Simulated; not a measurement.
# ZrS₂ with one F guest: a line through an energy map, part 2 of 2

One line of a two-coordinate grid on ZrS₂ with one F guest (13 atoms in the cell): place of F13 along a2 is varied, at place of F13 along a1 = 0.167.

DFT PBE+D3(BJ), scalar-relativistic, plane waves, PAW. The steps go on from the part before.

## 4. Point (1/6, 1/6) of the map's two axes

Input file input.yaml:

```yaml
crystal:
  lattice:
    - [1.817885338, 3.1486697677, 5.7218809648]
    - [1.817885338, 3.1486697677, -5.7218809648]
    - [-7.2715413519, 0.0, 0.0]
  atoms:
    - { symbol: Zr, position: [0.0, 0.0, 0.0] }
    - { symbol: Zr, position: [0.0, 0.0, 0.5] }
    - { symbol: Zr, position: [0.5, 0.5, 0.0] }
    - { symbol: Zr, position: [0.5, 0.5, 0.5] }
    - { symbol: S, position: [0.4609493721, 0.2057172946, 0.6666666667] }
    - { symbol: S, position: [0.4609493721, 0.2057172946, 0.1666666667] }
    - { symbol: S, position: [0.9609493721, 0.7057172946, 0.6666666667] }
    - { symbol: S, position: [0.9609493721, 0.7057172946, 0.1666666667] }
    - { symbol: S, position: [0.5390506279, 0.7942827054, 0.3333333333] }
    - { symbol: S, position: [0.5390506279, 0.7942827054, 0.8333333333] }
    - { symbol: S, position: [0.0390506279, 0.2942827054, 0.3333333333] }
    - { symbol: S, position: [0.0390506279, 0.2942827054, 0.8333333333] }
    - { symbol: F, position: [0.441000478, -0.0287143562, 0.0438569391] }
basis:
  ecutwfc: 420
kpoints:
  mp_grid: { grid: [4, 4, 4] }
hamiltonian:
  xc: pbe
  pseudopotentials: { kind: paw, paw: { folder: soft_1 } }
  dispersion: d3bj
scf:
  occupations: { method: gaussian, width: 0.05 }
output:
  forces: true
  stress: true
  eigenvalues: true
  write_density: true
  write_potential: true
  elf: true
  volumetric_format: npy
```

Command:

```bash
$ dft run input.yaml --threads 4 --pin off --max-ram 8192MiB --backend cpu --events-out ev --progress --plain --runs-dir out
```

The log of the run:

```text
Warning: RAYON_NUM_THREADS=4 ignored (pool sized by the plan → 4); use --threads N
Engine: dft, x86_64-unknown-linux-gnu
Pseudopotentials: kind: paw
Pseudopotential: Zr, paw, valence charge 12, recommended cutoff 420 eV (normal), <dir>
Pseudopotential: S, paw, valence charge 6, recommended cutoff 420 eV (normal), <dir>
Pseudopotential: F, paw, valence charge 7, recommended cutoff 420 eV (normal), <dir>
Functional definition: PBE
  parameter kappa = 0.804
  parameter beta = 0.06672455060314922
  exchange = pbe_x(kappa = kappa, mu = beta*pi^2/3)
  correlation = pbe_c(beta = beta)
Crystal: 13 atoms, lattice volume = 262.013 Å³
Basis set: ecut = 420 eV, 5103 PW (Γ), exchange–correlation on 96×96×100 points (8 copies of the dense FFT grid, shifted against one another)
Bands: 65, of which v1, the nominal top of the filled ones, is band 52 counted from 1 (51 counted from 0)
Symmetry: 1 space group operations
Space group: P1 (ITA 1), of the structure as read, at distance tolerance 6.4e-5 Å
k-points: 36 of 64 (time reversal used)
Non-local potential: Zr, projectors of the file, l = 0: 3, l = 1: 2, l = 2: 2, l = 3: 1
Non-local potential: S, projectors of the file, l = 0: 2, l = 1: 2, l = 2: 1
Non-local potential: F, projectors of the file, l = 0: 2, l = 1: 2, l = 2: 1
PAW form: soft (Blöchl's): semilocal exchange-correlation on the pseudo side does not see the compensation charge
PAW one-centre angular grid: Zr, 590 points (default); XC on 64 Gauss nodes
PAW one-centre angular grid: S, 110 points (default); XC on 64 Gauss nodes
PAW one-centre angular grid: F, 110 points (default); XC on 64 Gauss nodes
Initial density: superposition of atomic densities (chi_scale 0.1, normalization cell, long waves kept (reshape's long-wave potential 0.12 eV rms))
Initial wavefunctions: pseudopotential atomic-orbital guess
Functional: x = pbe(κ = 0.804, μ = 0.2195149727645171), c = pbe(β = 0.06672455060314922)
SCF iter   1: F=—  HF=-24835.114760 eV  |F-HF|=—  |Δ(HF+E_count)|=         —  Δρ=2.96e-1  dr2=4.84e2  ethr=3.10e-3  ⟨swp⟩=8.0  Hψ=11865  notcnv=0  defer=1
preconditioner: auto → Kerker (q_TF=auto, 2.335 Å⁻¹)  [metal: Δε(μ)=0.042 eV  Ē_g=7.285 eV  σ=0.050 eV  W_gap=0.41  n_scr=58 (ndim 8)  ℏωp=19.3 eV  f_vac=0.000  D(μ)=9.19/eV (n_scr^D=70)]
SCF iter   2: F=—  HF=-24790.468432 eV  |F-HF|=—  |Δ(HF+E_count)|=    4.46e1  Δρ=1.17e-1  dr2=4.83e1  ethr=3.10e-3  ⟨swp⟩=7.4  Hψ=11799  notcnv=0  defer=187
SCF iter   3: F=—  HF=-24782.973127 eV  |F-HF|=—  |Δ(HF+E_count)|=    7.50e0  Δρ=4.14e-2  dr2=1.74e1  ethr=3.10e-3  ⟨swp⟩=4.6  Hψ=6111  notcnv=0  defer=202
SCF iter   4: F=—  HF=-24780.070387 eV  |F-HF|=—  |Δ(HF+E_count)|=    2.90e0  Δρ=2.75e-2  dr2=4.26e0  ethr=3.10e-3  ⟨swp⟩=5.8  Hψ=6080  notcnv=0  defer=216
SCF iter   5: F=—  HF=-24779.298956 eV  |F-HF|=—  |Δ(HF+E_count)|=   7.71e-1  Δρ=8.94e-3  dr2=5.11e-1  ethr=3.10e-3  ⟨swp⟩=4.7  Hψ=4155  notcnv=0  defer=236
SCF iter   6: F=—  HF=-24779.209791 eV  |F-HF|=—  |Δ(HF+E_count)|=   8.92e-2  Δρ=3.54e-3  dr2=6.21e-2  ethr=4.96e-4  ⟨swp⟩=4.5  Hψ=4261  notcnv=0  defer=270
SCF iter   7: F=—  HF=-24779.202919 eV  |F-HF|=—  |Δ(HF+E_count)|=   6.87e-3  Δρ=1.27e-3  dr2=1.01e-2  ethr=6.03e-5  ⟨swp⟩=2.9  Hψ=3337  notcnv=0  defer=267
SCF iter   8: F=—  HF=-24779.201412 eV  |F-HF|=—  |Δ(HF+E_count)|=   1.51e-3  Δρ=4.85e-4  dr2=1.37e-3  ethr=9.79e-6  ⟨swp⟩=2.3  Hψ=3751  notcnv=0  defer=266
SCF iter   9: F=—  HF=-24779.201218 eV  |F-HF|=—  |Δ(HF+E_count)|=   1.94e-4  Δρ=1.73e-4  dr2=1.71e-4  ethr=1.33e-6  ⟨swp⟩=2.4  Hψ=3046  notcnv=0  defer=266
SCF iter  10: F=—  HF=-24779.201187 eV  |F-HF|=—  |Δ(HF+E_count)|=   3.08e-5  Δρ=3.27e-5  dr2=5.88e-6  ethr=1.66e-7  ⟨swp⟩=2.2  Hψ=3380  notcnv=0  defer=266
SCF iter  11: F=—  HF=-24779.201029 eV  |F-HF|=—  |Δ(HF+E_count)|=   1.58e-4  Δρ=1.07e-5  dr2=5.99e-7  ethr=5.71e-9  ⟨swp⟩=2.7  Hψ=3729  notcnv=0  defer=266
SCF iter  12: F=-24779.201030 eV  HF=-24779.201030 eV  |F-HF|=1.25e-8  |Δ(HF+E_count)|=   4.77e-7  Δρ=4.32e-6  dr2=6.15e-8  ethr=9.71e-11  ⟨swp⟩=23.6  Hψ=24134  notcnv=0
SCF 1 converged in 12 iterations: F = -24779.201030 eV  dr2 = 6.15e-8
SCF converged after 12 iterations
Free energy (F): -24779.201030 eV
Harris-Foulkes:  -24779.201030 eV  (|F-HF|=1.25e-8)
Internal energy: -24779.196607 eV  (E = F + TS)
E sigma→0 (E₀):  -24779.198819 eV
Entropy (-TS):   -0.004422 eV (-0.340 meV/atom)
Fermi energy:    8.804335 eV
--- Per-component energies (eV) ---
  E_band       = -607.991773
  E_kinetic    = 2319.760572
  E_local      = -5314.039147  (includes V_loc(G=0)·N_el)
  E_nonlocal   = 655.900497
  E_hartree    = 1878.099836
  E_xc         = -1413.488918
  E_vxc        = -1499.919721  (∫ρ·V_xc dr)
  E_paw        = -16927.545456  (= ΣΔE_a)
  E_vpaw       = -525.892495  (= ΣTr[D̂ρ^β])
  E_aug_tail   = 0.000601  (compensation charges beyond the density's cutoff)
  E_ewald      = -5973.353099
  E_disp       = -4.531494  (pairwise vdW)
  E_smearing   = -0.004422  (= −TS)
  E_closure    = 0.000000  (closes the sum)
  Σ components = -24779.201030   (vs F -24779.201030, Δ=0.00e0)
--- Forces (eV/Å), atoms counted from 1 ---
  atom   1  Zr    -0.02397079    -0.58623113    -0.75441317
  atom   2  Zr    -0.07666396     0.00106838     0.07605129
  atom   3  Zr     0.24908123    -0.00794300     0.04008303
  atom   4  Zr    -0.52925567     0.24434387     0.02920227
  atom   5  S     -0.08490239    -0.09925348     0.04067498
  atom   6  S     -1.14134965     2.76370365    -4.72656056
  atom   7  S      0.12104679    -0.07616346    -0.06800746
  atom   8  S      0.03439768     0.07097984     0.04757145
  atom   9  S     -0.34694251    -0.05533767     0.30554340
  atom  10  S      1.95502258    -0.33552993     2.36294866
  atom  11  S      0.03283079    -0.00831098    -0.03554273
  atom  12  S     -0.03749032     0.03609400     0.00423492
  atom  13  F     -0.15179619    -1.94745915     2.67837118
  max |Σ_I F_I| component: 1.57e-4 eV/Å
--- Stress (GPa, compression-positive) ---
        2.503790      -1.075024       2.844508
       -1.075024       1.596638      -2.357311
        2.844509      -2.357310       7.969387
  P = ⅓ Tr σ = 4.0233 GPa (40.233 kbar)
--- Band table (eV; the first three rows and the last of 36) ---
  k-point 0: bands = ["-40.8146", "-40.7882", "-40.7327", "-40.7072", "-19.1295", "-19.0173", "-18.9970", "-18.9354", "-18.8587", "-18.8056", "-18.7982", "-18.7824", "-18.7711", "-18.7610", "-18.7380", "-18.6966", "-18.6734", "-5.5308", "-4.7282", "-3.8399", "-3.7791", "-3.6961", "-3.2781", "-3.1472", "-3.1319", "-0.0855", "0.5120", "0.6348", "3.3935", "3.4711", "3.5338", "3.8611", "4.8083", "4.8823", "5.1302", "5.2160", "5.3229", "5.3616", "5.4693", "5.5687", "5.6400", "5.8741", "6.2209", "6.4063", "6.7484", "7.0570", "7.1236", "7.3337", "7.7910", "7.8743", "7.9910", "8.7420", "8.9689", "9.0968", "9.6284", "9.6512", "10.1876", "10.8652", "11.4450", "11.4578", "11.4728", "11.7628", "11.7798", "11.8087", "12.8483"]
  k-point 1: bands = ["-40.8137", "-40.7887", "-40.7326", "-40.7077", "-19.1231", "-18.9873", "-18.9708", "-18.9148", "-18.8557", "-18.8192", "-18.8055", "-18.7933", "-18.7836", "-18.7547", "-18.7512", "-18.7104", "-18.7000", "-5.5679", "-4.5558", "-3.8012", "-3.7550", "-3.6684", "-3.3527", "-3.2330", "-3.2147", "-0.2288", "0.5284", "0.6462", "3.6407", "3.7145", "3.8901", "4.1650", "4.6007", "4.6763", "5.0139", "5.2287", "5.3061", "5.4013", "5.4979", "5.5661", "5.7120", "5.9182", "6.1491", "6.4774", "6.6730", "6.7678", "6.9467", "6.9981", "7.1005", "7.4903", "7.8383", "8.9904", "9.2575", "9.4521", "9.6884", "9.9740", "10.2209", "10.7613", "11.2235", "11.2368", "11.3892", "11.6121", "11.6456", "11.7692", "12.7240"]
  k-point 2: bands = ["-40.8128", "-40.7893", "-40.7323", "-40.7084", "-19.1169", "-18.9545", "-18.9150", "-18.8841", "-18.8564", "-18.8504", "-18.8313", "-18.8069", "-18.7888", "-18.7777", "-18.7388", "-18.7347", "-18.7191", "-5.6000", "-4.1963", "-4.1051", "-3.6386", "-3.5447", "-3.3884", "-3.3565", "-3.3306", "-0.3641", "0.5415", "0.6543", "4.1078", "4.1739", "4.1986", "4.3413", "4.4496", "4.6270", "4.9965", "5.1234", "5.3373", "5.5392", "5.5653", "5.5696", "5.5993", "5.6923", "5.8348", "5.9488", "6.2606", "6.6783", "6.8495", "6.9957", "7.0224", "7.3031", "7.7784", "8.8479", "9.4656", "9.5303", "10.2032", "10.3331", "10.4804", "10.7035", "10.7872", "10.8475", "11.0826", "11.5021", "11.5992", "11.6983", "12.9296"]
  k-point 35: bands = ["-40.8128", "-40.7893", "-40.7323", "-40.7084", "-19.1554", "-18.9547", "-18.9099", "-18.8841", "-18.8532", "-18.8501", "-18.8287", "-18.8073", "-18.7779", "-18.7739", "-18.7348", "-18.7239", "-18.7168", "-5.7310", "-3.9286", "-3.7203", "-3.7046", "-3.6218", "-3.5768", "-3.4744", "-3.4481", "-0.3720", "0.5387", "0.6181", "4.2580", "4.2720", "4.2798", "4.4580", "4.7074", "4.9421", "5.0184", "5.0814", "5.1518", "5.3572", "5.3994", "5.5131", "5.7768", "5.7968", "5.9270", "5.9619", "6.1193", "6.4615", "6.6919", "6.9195", "7.0613", "7.1257", "7.2102", "8.8487", "9.3689", "9.4185", "10.1769", "10.2212", "10.7931", "10.8763", "10.9785", "11.2339", "11.4236", "11.5507", "11.5954", "12.4015", "12.5834"]
```

Wall time 23 s (4 threads of Intel Xeon Platinum 8259CL at 2.50GHz (Skylake/Cascade Lake), shared host); peak memory 0.97 GiB.

Density in a lattice plane of the grid's cell (edges 6.78 and 7.27 Å, at 0.441 of the third edge), which holds S and F.

Values in e/Å³, 12 rows by 12 columns:
```
0.23 0.06 0.08 0.14 0.72 3.09 2.74 0.51 0.34 0.48 0.42 0.43
0.04 0.06 0.19 0.35 0.40 0.45 0.26 0.31 0.85 1.12 0.80 0.19
0.06 0.30 0.91 1.08 0.62 0.20 0.14 0.36 0.93 1.08 0.57 0.11
0.14 0.86 0.56 0.84 0.70 0.21 0.17 0.31 0.48 0.39 0.14 0.05
0.17 0.79 1.05 0.99 0.46 0.68 1.42 0.61 0.17 0.09 0.04 0.04
0.09 0.24 0.35 0.29 0.59 3.38 4.16 1.29 0.15 0.11 0.08 0.05
0.04 0.05 0.08 0.13 0.70 3.08 2.70 0.53 0.33 0.49 0.37 0.13
0.04 0.06 0.20 0.34 0.37 0.50 0.29 0.31 0.83 1.10 0.80 0.19
0.06 0.28 0.99 1.09 0.53 0.19 0.15 0.37 0.94 1.07 0.56 0.12
0.55 0.92 0.48 0.77 0.62 0.19 0.18 0.30 0.48 0.39 0.16 0.19
8.25 1.81 1.02 1.09 0.44 0.65 1.39 0.61 0.18 0.09 0.19 3.32
5.78 0.54 0.32 0.29 0.59 3.45 4.20 1.33 0.15 0.11 0.39 4.99
```
Columns run along the first of these edges and rows up along the second, over one cell in 12 and 12 even steps from the bottom left corner. Atoms in the plane (fractional): S at (0.21, 0.67), S at (0.21, 0.17), F at (0.97, 0.04).

ELF in the same plane.

Ten even steps from ' ' (0.00) to '@' (0.90):
```
%%==  ..::::..--##%%##%%%%==..==**==..::**%%
..      ......::**%%%%%%==::++@@@@%%**--..::
      ::++++==::--====::..++%%@@@@@@@@%%==..
  ..++##%%@@%%**==......--##@@%%##%%@@@@##..
  ++%%@@%%%%%%%%##==::::++%%@@%%%%@@@@@@++  
--%%@@##::..**%%%%++::..==##%%@@@@@@@@**..  
##@@@@--    **%%##--......--**%%%%%%++::  ..
##@@@@**==**@@%%==::--++==::::--==::..    ::
**%%@@@@@@@@%%==--##%%%%%%++..  ..        ..
::++##%%%%##==::**%%####%%**....::----::    
  ..------::..--##%%##%%%%==::==##%%%%**--  
        ......::**%%%%##==::++%%@@@@@@@@##::
      --++++--::--++==::..==%%@@@@@@@@@@%%==
    ==%%@@@@%%++::::....==##@@%%##%%@@@@%%::
  ::##@@@@@@%%##++--::--++%%@@@@%%@@@@%%==  
..::****--..==**++--::::==##%%@@@@@@%%--    
**++**..  ..++%%++::......--**%%%%**::  --**
######----##@@##--::==++==::::----..  ==%%%%
++##**++%%@@%%==--##%%%%%%++..      ..##%%**
%%##----##%%==::**%%####%%**......  ..**%%%%
```
Columns run along the first of these edges and rows up along the second, over one cell in 22 and 20 even steps from the bottom left corner. Atoms in the plane (fractional): S at (0.21, 0.67), S at (0.21, 0.17), F at (0.97, 0.04).

Both are smooth fields of the valence electrons: close to the nuclei they are not physical.

Outside the cores ELF peaks at 0.94 beside S, off the lines to its neighbours, 0.9 Å from S; 0.89 on the S–Zr line, 0.9 Å from S; 0.85 beside F, off the lines to its neighbours, 0.6 Å from F.

## 5. Grid point (1/6, 2/6) of the map's two axes

input.yaml, as its differences from that of step 4:

```diff
@@ -18,3 +18,3 @@
     - { symbol: S, position: [0.0390506279, 0.2942827054, 0.8333333333] }
-    - { symbol: F, position: [0.441000478, -0.0287143562, 0.0438569391] }
+    - { symbol: F, position: [0.3576671446, -0.1120476895, -0.0394763942] }
 basis:
@@ -33,5 +33 @@
   eigenvalues: true
-  write_density: true
-  write_potential: true
-  elf: true
-  volumetric_format: npy
```

Command:

```bash
$ dft run input.yaml --threads 4 --pin off --max-ram 8192MiB --backend cpu --events-out ev --progress --plain --runs-dir out
```

The log of the run, cut to the lines that bear on the results:

```text
Warning: RAYON_NUM_THREADS=4 ignored (pool sized by the plan → 4); use --threads N
[...]
Pseudopotentials: kind: paw
Pseudopotential: Zr, paw, valence charge 12, recommended cutoff 420 eV (normal), <dir>
Pseudopotential: S, paw, valence charge 6, recommended cutoff 420 eV (normal), <dir>
Pseudopotential: F, paw, valence charge 7, recommended cutoff 420 eV (normal), <dir>
Functional definition: PBE
[...]
Crystal: 13 atoms, lattice volume = 262.013 Å³
Basis set: ecut = 420 eV, 5103 PW (Γ), exchange–correlation on 96×96×100 points (8 copies of the dense FFT grid, shifted against one another)
Bands: 65, of which v1, the nominal top of the filled ones, is band 52 counted from 1 (51 counted from 0)
Symmetry: 1 space group operations
Space group: P1 (ITA 1), of the structure as read, at distance tolerance 6.4e-5 Å
k-points: 36 of 64 (time reversal used)
[...]
SCF converged after 13 iterations
Free energy (F): -24779.511508 eV
[...]
E sigma→0 (E₀):  -24779.509222 eV
Entropy (-TS):   -0.004571 eV (-0.352 meV/atom)
Fermi energy:    8.394296 eV
[...]
--- Forces (eV/Å), atoms counted from 1 ---
  atom   1  Zr    -0.06404396    -0.00332817    -0.08712487
  atom   2  Zr    -0.17211301    -0.20459113     0.07528625
  atom   3  Zr    -0.14951881    -0.07063134     0.22867003
  atom   4  Zr     0.03293312     0.36447884     0.04284843
  atom   5  S     -0.07172965    -0.00501570     0.04963234
  atom   6  S     -0.76916736     1.44894399    -1.72370288
  atom   7  S      0.72146148    -1.04311288    -0.88547874
  atom   8  S      0.01493270     0.00150725    -0.04083628
[...]
--- Stress (GPa, compression-positive) ---
        1.816245      -1.566624       1.315821
       -1.566624       2.470379      -0.186228
        1.315821      -0.186228       4.176969
  P = ⅓ Tr σ = 2.8212 GPa (28.212 kbar)
--- Band table (eV; the first three rows and the last of 36) ---
[...]
```

Wall time 20 s (4 threads of Intel Xeon Platinum 8259CL at 2.50GHz (Skylake/Cascade Lake), shared host); peak memory 0.91 GiB.

## 6. Grid point (1/6, 3/6) of the map's two axes

input.yaml, as its differences from that of step 5:

```diff
@@ -18,3 +18,3 @@
     - { symbol: S, position: [0.0390506279, 0.2942827054, 0.8333333333] }
-    - { symbol: F, position: [0.3576671446, -0.1120476895, -0.0394763942] }
+    - { symbol: F, position: [0.2743338113, -0.1953810228, -0.1228097276] }
 basis:
@@ -33 +33,5 @@
   eigenvalues: true
+  write_density: true
+  write_potential: true
+  elf: true
+  volumetric_format: npy
```

Command:

```bash
$ dft run input.yaml --threads 4 --pin off --max-ram 8192MiB --backend cpu --events-out ev --progress --plain --runs-dir out
```

The log of the run, cut to the lines that bear on the results:

```text
Warning: RAYON_NUM_THREADS=4 ignored (pool sized by the plan → 4); use --threads N
[...]
Pseudopotentials: kind: paw
Pseudopotential: Zr, paw, valence charge 12, recommended cutoff 420 eV (normal), <dir>
Pseudopotential: S, paw, valence charge 6, recommended cutoff 420 eV (normal), <dir>
Pseudopotential: F, paw, valence charge 7, recommended cutoff 420 eV (normal), <dir>
Functional definition: PBE
[...]
Crystal: 13 atoms, lattice volume = 262.013 Å³
Basis set: ecut = 420 eV, 5103 PW (Γ), exchange–correlation on 96×96×100 points (8 copies of the dense FFT grid, shifted against one another)
Bands: 65, of which v1, the nominal top of the filled ones, is band 52 counted from 1 (51 counted from 0)
Symmetry: 1 space group operations
Space group: P1 (ITA 1), of the structure as read, at distance tolerance 6.4e-5 Å
k-points: 36 of 64 (time reversal used)
[...]
SCF converged after 13 iterations
Free energy (F): -24779.461648 eV
[...]
E sigma→0 (E₀):  -24779.457348 eV
Entropy (-TS):   -0.008600 eV (-0.662 meV/atom)
Fermi energy:    8.398641 eV
[...]
--- Forces (eV/Å), atoms counted from 1 ---
  atom   1  Zr    -0.04453053    -0.06684452    -0.20689546
  atom   2  Zr    -0.12674649    -0.10346513    -0.05688293
  atom   3  Zr    -0.27433952    -0.08454967     0.34275378
  atom   4  Zr     0.08738437    -0.33486381    -0.04069121
  atom   5  S     -0.02775220    -0.00991280     0.01341382
  atom   6  S     -0.52302282     1.13834501    -0.79825792
  atom   7  S      0.76025466    -1.06141950    -1.74118574
  atom   8  S      0.01503988    -0.00646401    -0.03020008
[...]
--- Stress (GPa, compression-positive) ---
        0.755466      -0.906443       0.368223
       -0.906444       3.285032       1.397029
        0.368222       1.397030       4.258897
  P = ⅓ Tr σ = 2.7665 GPa (27.665 kbar)
--- Band table (eV; the first three rows and the last of 36) ---
[...]
```

Run time: 26 s. Hardware: 4 threads of Intel Xeon Platinum 8259CL at 2.50GHz (Skylake/Cascade Lake), shared host; peak memory 0.93 GiB.

## 7. Point (1/6, 5/6) of the map's two axes

input.yaml, as its differences from that of step 6:

```diff
@@ -18,3 +18,3 @@
     - { symbol: S, position: [0.0390506279, 0.2942827054, 0.8333333333] }
-    - { symbol: F, position: [0.2743338113, -0.1953810228, -0.1228097276] }
+    - { symbol: F, position: [0.1076671446, -0.3620476895, -0.2894763942] }
 basis:
```

Command:

```bash
$ dft run input.yaml --threads 4 --pin off --max-ram 8192MiB --backend cpu --events-out ev --progress --plain --runs-dir out
```

The log of the run, cut to the lines that bear on the results:

```text
Warning: RAYON_NUM_THREADS=4 ignored (pool sized by the plan → 4); use --threads N
[...]
Pseudopotentials: kind: paw
Pseudopotential: Zr, paw, valence charge 12, recommended cutoff 420 eV (normal), <dir>
Pseudopotential: S, paw, valence charge 6, recommended cutoff 420 eV (normal), <dir>
Pseudopotential: F, paw, valence charge 7, recommended cutoff 420 eV (normal), <dir>
Functional definition: PBE
[...]
Crystal: 13 atoms, lattice volume = 262.013 Å³
Basis set: ecut = 420 eV, 5103 PW (Γ), exchange–correlation on 96×96×100 points (8 copies of the dense FFT grid, shifted against one another)
Bands: 65, of which v1, the nominal top of the filled ones, is band 52 counted from 1 (51 counted from 0)
Symmetry: 1 space group operations
Space group: P1 (ITA 1), of the structure as read, at distance tolerance 6.4e-5 Å
k-points: 36 of 64 (time reversal used)
[...]
SCF converged after 13 iterations
Free energy (F): -24776.561857 eV
[...]
E sigma→0 (E₀):  -24776.558664 eV
Entropy (-TS):   -0.006387 eV (-0.491 meV/atom)
Fermi energy:    8.896485 eV
[...]
--- Forces (eV/Å), atoms counted from 1 ---
  atom   1  Zr    -0.43471373     0.23443269    -0.57476659
  atom   2  Zr     0.36627590     0.21580342    -0.17140024
  atom   3  Zr    -0.06188558     0.05397463     0.15780570
  atom   4  Zr    -0.02131143    -0.46762688     0.04434927
  atom   5  S     -0.07862299    -0.01144121     0.09083605
  atom   6  S      0.10454222    -0.07470217     0.08742447
  atom   7  S      3.60899887    -4.99279383   -27.06190741
  atom   8  S      0.07596814    -0.04092864     0.09793135
[...]
--- Stress (GPa, compression-positive) ---
        1.008312      -0.263307      -2.810674
       -0.263307       2.097613       4.377338
       -2.810674       4.377338      23.698603
  P = ⅓ Tr σ = 8.9348 GPa (89.348 kbar)
--- Band table (eV; the first three rows and the last of 36) ---
[...]
```

Run time: 23 s. Hardware: 4 threads of Intel Xeon Platinum 8259CL at 2.50GHz (Skylake/Cascade Lake), shared host; peak memory 0.97 GiB.

## 8. Results

The summary covers parts 1 to 2.

| place of F13 along a2 | step | energy (eV) | slope (eV per unit fraction) | pressure (GPa) | largest force on an atom (eV/Å) |
| --- | --- | --- | --- | --- | --- |
| 0.000 | 3 | 3.0 | −20.2 | 8.9 | 27.8 |
| 0.167 | 4 | 0.31 | −5.9 | 4.0 | 5.6 |
| 0.333 | 5 | 0.0 | −0.1 | 2.8 | 2.4 |
| 0.500 | 6 | 0.050 | 0.0 | 2.8 | 2.2 |
| 0.667 | – | 0.31 | 5.8 | 4.0 | 5.6 |
| 0.833 | 7 | 2.9 | 20.2 | 8.9 | 27.8 |

Energies count from the lowest point of the line. Rows without a step come from runs not printed here or follow by symmetry. Slopes come from the forces (and the stress, where the cell changes), not from differences of energies.

What this shows: The lowest point of the line is at 0.333. The highest point computed, at 0.000, lies 3.0 eV above the lowest. This is one cut through a surface in two coordinates; the map's lowest point lies off it. The host is rigid and the atom is kept to this plane, so wells and barriers of the map are not those of diffusion. The final runs have no spin polarisation, so no magnetic state was tried and one may lie lower. Where forces pass 15 eV/Å atoms stand far too close, the PAW spheres overlap strongly and those numbers are rough.
